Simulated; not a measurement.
# CdS (P6_3mc): exact exchange against the cheap answer (a further series)

How far do hybrid functionals move CdS (P6_3mc) from its cheap description, and at what price?

Computed with an electronic-structure code (DFT at several levels, plane waves, PAW, unless a step's input says otherwise).

2 further runs of the same task are left out: 2 set aside as unsound or not needed. Runs told in other sessions of the task aren't counted.

## 1. The structure to begin with

Symmetry: P6_3mc, No. 186, hexagonal system. The conventional cell has a = 4.144 Å, b = 4.144 Å, c = 6.719 Å, α = 90.00°, β = 90.00°, γ = 120.00°. Cd (site symmetry 3m) has 4 S at 2.53 Å in its first shell of neighbours. S (site symmetry 3m) has 4 Cd at 2.53 Å in its first shell of neighbours.

As a file:

```cif
data_structure
_symmetry_space_group_name_H-M 'P 1'
_symmetry_Int_Tables_number 1
_cell_length_a 4.1440
_cell_length_b 4.1440
_cell_length_c 6.7191
_cell_angle_alpha 90.000
_cell_angle_beta 90.000
_cell_angle_gamma 120.000
_cell_volume 99.93
loop_
_atom_site_label
_atom_site_type_symbol
_atom_site_fract_x
_atom_site_fract_y
_atom_site_fract_z
_atom_site_occupancy
Cd1 Cd 0.33333 0.66667 0.00389 1
Cd2 Cd 0.66667 0.33333 0.50389 1
S1 S 0.33333 0.66667 0.38111 1
S2 S 0.66667 0.33333 0.88111 1
```

At PBE, an earlier run found 2.42 GPa for this cell of 24.982 Å³/atom (6×6×4 mesh), mesh gap 1.21 eV.

The cell stays fixed from here on.

Levels to run, all on a 4×4×2 mesh: B3LYP; HSE06 form (screening 0.4 Å⁻¹). Hardware: 4 threads of Arm Neoverse V1, shared host.

An earlier series ran PBE on this mesh: volume 24.982 Å³/atom, pressure 2.47 GPa, mesh gap 1.21 eV.

## 2. B3LYP

Input file input.yaml:

```yaml
crystal:
  lattice:
    - [4.1439852007, 0.0, 0.0]
    - [-2.0719926003, 3.5887964567, 0.0]
    - [0.0, 0.0, 6.7191125289]
  atoms:
    - { symbol: Cd, position: [0.3333333333, 0.6666666667, 0.0038915077] }
    - { symbol: Cd, position: [0.6666666667, 0.3333333333, 0.5038915077] }
    - { symbol: S, position: [0.3333333333, 0.6666666667, 0.3811084923] }
    - { symbol: S, position: [0.6666666667, 0.3333333333, 0.8811084923] }
basis:
  ecutwfc: 420
  ecutrho_ratio: 4
kpoints:
  mp_grid: { grid: [4, 4, 2] }
hamiltonian:
  xc: b3lyp
scf:
  occupations: { method: gaussian, width: 0.05 }
  n_extra_bands: 13
output:
  forces: true
  stress: true
  eigenvalues: true
  populations: true
  dos: { projected: true, de: 0.02 }
```

Run with:

```console
$ dft run input.yaml --threads 4 --pin off --max-ram 8192MiB --backend cpu --events-out ev --progress --plain --runs-dir out
```

The runs that follow: HSE06 form (screening 0.4 Å⁻¹).

**Question.** What will these runs give? Wanted: for each run, exact exchange; change of gap; pressure.

The runs gave:

| level | exact exchange | gap on the mesh (eV) | change of gap (eV) | pressure (GPa) | wall time | CPU time |
| --- | --- | --- | --- | --- | --- | --- |
| PBE (earlier series) | 0.00 | 1.21 | 0 | 2.5 | 1.9 s | 4.2 s |
| B3LYP | 0.20 | 2.51 | +1.30 | 4.0 | 14 s | 48 s |
| HSE06 form (screening 0.4 Å⁻¹) | 0.25 | 1.88 | +0.67 | 1.6 | 14 s | 47 s |

Changes count from PBE. Times are on 4 threads of Arm Neoverse V1, shared host; the hybrid runs also made densities of states.

Against 1.21 eV at PBE, the runs with exact exchange give 1.88 (HSE06 form (screening 0.4 Å⁻¹)) to 2.51 eV (B3LYP). The pressure spans 1.6 to 4.0 GPa, negative where a level wants a smaller cell on this coarse mesh, whose own error is in all of them. The median run with exact exchange took 11 times the CPU time of the cheap one. Measured gap of CdS: 2.5809 eV (quoted in “Isotope dependence of band-gap energy”, 2008, arxiv:0807.2152). This calculation gives 2.51 eV (-2.7 %). 2 values of this kind are on record in papers (2.44 to 2.5809 eV); this one was drawn at random among those near their median, those with a stated uncertainty first. That is the widest gap here, from B3LYP, over a coarse mesh. Gaps are over this coarse mesh alone, and total energies of different levels can't be compared. The program warned that the SCF threshold is loose for the stress of this hybrid run.

**Sources of the measured values.**

From “Isotope dependence of band-gap energy”, 2008, arxiv:0807.2152, for a bulk crystal of CdS: band gap 2.5809 ± 0.0002 eV.
